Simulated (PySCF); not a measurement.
# C₈H₂₀O₄Si: geometry, NMR shifts and electronic excitations

Aim: predict the NMR shifts and electronic excitations of C₈H₂₀O₄Si (`CCO[Si](OCC)(OCC)OCC`).

Programs: PySCF 2.14.0, with density-fitted response routines of our own. Each step states its level of theory. These are calculated values for one molecule in the gas phase, unless marked as measured. Atoms count from 0, in the outputs and in this text.

### 1 Starting geometry

33 atoms, charge 0, multiplicity 1; geometry from: GFN2-xTB. The atoms were then displaced at random by about 0.01 Å, so the start is not that level's minimum.

Bonds of the start (Å): C0–C1 1.55, C1–O2 1.41, O2–Si3 1.58, Si3–O4 1.62, O4–C5 1.42, C5–C6 1.53, Si3–O7 1.64, O7–C8 1.43, C8–C9 1.53, Si3–O10 1.64, O10–C11 1.41, C11–C12 1.53, C0–H13 1.07, C0–H14 1.07, C0–H15 1.08, C1–H16 1.11, C1–H17 1.09, C5–H18 1.09, C5–H19 1.09, C6–H20 1.07, C6–H21 1.08, C6–H22 1.10, C8–H23 1.08, C8–H24 1.11, C9–H25 1.09, C9–H26 1.09, C9–H27 1.10, C11–H28 1.08, C11–H29 1.08, C12–H30 1.10 and more.

### 2 Optimising the geometry at PBE0-D3(BJ)/def2-SVP

Job settings and geometry (Å):

```
{"job": {"xc": "PBE0", "basis": "def2-SVP", "d3": "d3bj", "grid": 1, "shake": 0.01, "kind": "geom"}, "charge": 0, "multiplicity": 1}
C      2.521120    -1.443020    -1.549160
C      2.157080     0.052060    -1.719810
O      1.489720     0.580100    -0.594400
Si     0.073910     0.206330    -0.010890
O     -0.314840     1.273400     1.146160
C     -0.068220     2.671350     1.180300
C      1.384770     2.961140     1.575540
O     -0.947060     0.214700    -1.290880
C     -2.330490    -0.138610    -1.265400
C     -2.943610     0.193080    -2.625260
O     -0.133930    -1.255190     0.698750
C      0.122620    -1.624200     2.035070
C     -0.865900    -2.734840     2.408600
H      3.096220    -1.551520    -0.658980
H      3.031430    -1.788920    -2.427280
H      1.581700    -1.969080    -1.424320
H      3.078610     0.658560    -1.843090
H      1.515210     0.205930    -2.589090
H     -0.764510     3.077670     1.918770
H     -0.303400     3.110290     0.206190
H      2.021400     2.501020     0.841680
H      1.593940     2.530080     2.548940
H      1.555360     4.046740     1.568460
H     -2.851070     0.402980    -0.492330
H     -2.398050    -1.228250    -1.074290
H     -4.011720    -0.030510    -2.632570
H     -2.451860    -0.386390    -3.405150
H     -2.809640     1.263560    -2.827110
H     -0.019070    -0.762740     2.670490
H      1.148720    -1.948830     2.103280
H     -0.659950    -3.629390     1.810880
H     -1.858890    -2.438460     2.243950
H     -0.704630    -2.991170     3.473000
```

Started as:

```bash
> OMP_NUM_THREADS=2 python probes_run.py task.json out
```

One launch serves the whole session: the jobs run in the order shown.

**Question.** This job is followed by: GIAO PBE0/pcSseg-1 NMR shielding, non-relativistic, gas phase; TDDFT PBE0/def2-SVPD, vertical, gas phase, core orbitals frozen in the response; GIAO B97-2/pcSseg-1 NMR shielding, non-relativistic, gas phase. Predict these results of the whole session: point group; rotational constants (main isotopes); ¹³C shifts against TMS (PBE0/pcSseg-1, means over atoms taken as alike); ¹H shifts against TMS (PBE0/pcSseg-1, means over atoms taken as alike); ¹⁷O shifts against H2O (PBE0/pcSseg-1, means over atoms taken as alike); ²⁹Si shifts against TMS (PBE0/pcSseg-1); surface potential, 1st and 99th percentile; lowest singlet (PBE0/def2-SVPD); brightest single state of those computed; lowest triplet; range of the shift of O2.

The runs gave:

| quantity | value |
| --- | --- |
| point group | C1 |
| rotational constants (main isotopes) | 0.56, 0.52, 0.48 GHz |
| ¹³C shifts against TMS (PBE0/pcSseg-1, means over atoms taken as alike) | 60.8, 19.7 ppm |
| ¹H shifts against TMS (PBE0/pcSseg-1, means over atoms taken as alike) | 3.76, 1.22 ppm |
| ¹⁷O shifts against H2O (PBE0/pcSseg-1, means over atoms taken as alike) | 58.2 ppm |
| ²⁹Si shifts against TMS (PBE0/pcSseg-1) | -82.4 ppm |
| measured, and computed on the same scale | Si3 δ -82.2, -82.4 ppm |
| surface potential, 1st and 99th percentile | -1.22 V and 0.57 V |
| lowest singlet (PBE0/def2-SVPD) | 7.52 eV (165 nm), f = 0.005 |
| brightest single state of those computed | state 8, 8.18 eV, f = 0.019 |
| lowest triplet | 7.38 eV |
| range of the shift of O2 | 54.4 to 58.2 ppm |

In words: The optimisation took 8 steps and gained 0.396 eV; among the close pairs (by a distance rule), O2–Si3 changed most, from 1.576 to 1.645 Å. The most deshielded carbon is C1, C5, C8, C11 (mean) (sp3 CH2 bonded to O), at 60.8 ppm: pulled downfield by the heteroatom. H16, H17, H18, H19, H23 and 3 more (mean) (hydrogen on an sp3 CH2 bonded to O) lies farthest downfield among hydrogen, at 3.76 ppm; its carbon carries O, an electronegative neighbour. At PBE0/pcSseg-1: Shielding is most anisotropic at O2, O4, O7, O10 (span 83 ppm, paramagnetic term -131 ppm). The one measured ²⁹Si shift is missed by -0.2 ppm (computed less measured, unscaled). Vibration, temperature and solvent are missing from the calculation, and it holds one conformer, so part of the miss against the measured shifts is not the functional's. The first singlet state (HOMO→LUMO 0.56, HOMO−1→LUMO 0.32) lies at 7.52 eV and is weak; of the 10 states computed, the strongest absorption comes from states 8 to 10 together at 8.18 eV (the last computed, so partners may be missing). The lowest triplet lies 0.15 eV below the lowest singlet (triplets in Tamm-Dancoff, singlets in full TDDFT). States above −ε(HOMO) lie where TDDFT describes them poorly and they hang on the basis; the brightest is among them. Across the 2 runs the shift of O2 (with its like atoms) moves most, between 54.4 (B97-2/pcSseg-1) and 58.2 ppm (PBE0/pcSseg-1). Most of that comes from the computed reference, not from the atom's own shielding.

**Sources of the measured values.**

T. M. Alam, M. Henry, Phys. Chem. Chem. Phys. (a906445a), supplement reports: ²⁹Si shift of Si3 in neat against TMS (internal) (neat liquid) -82.22 ppm.

Wall time of the runs with 33 atoms in the input: B97-2/pcSseg-1 NMR shielding, 73 s; PBE0/pcSseg-1 NMR shielding, 91 s; TDDFT PBE0/def2-SVPD, 3.4 min; PBE0-D3(BJ)/def2-SVP geometry optimisation, 4.9 min. They ran on 2 threads of Intel Xeon Platinum 8488C. Each time covers all that its run computed. The hosts were shared, so the times are rough.
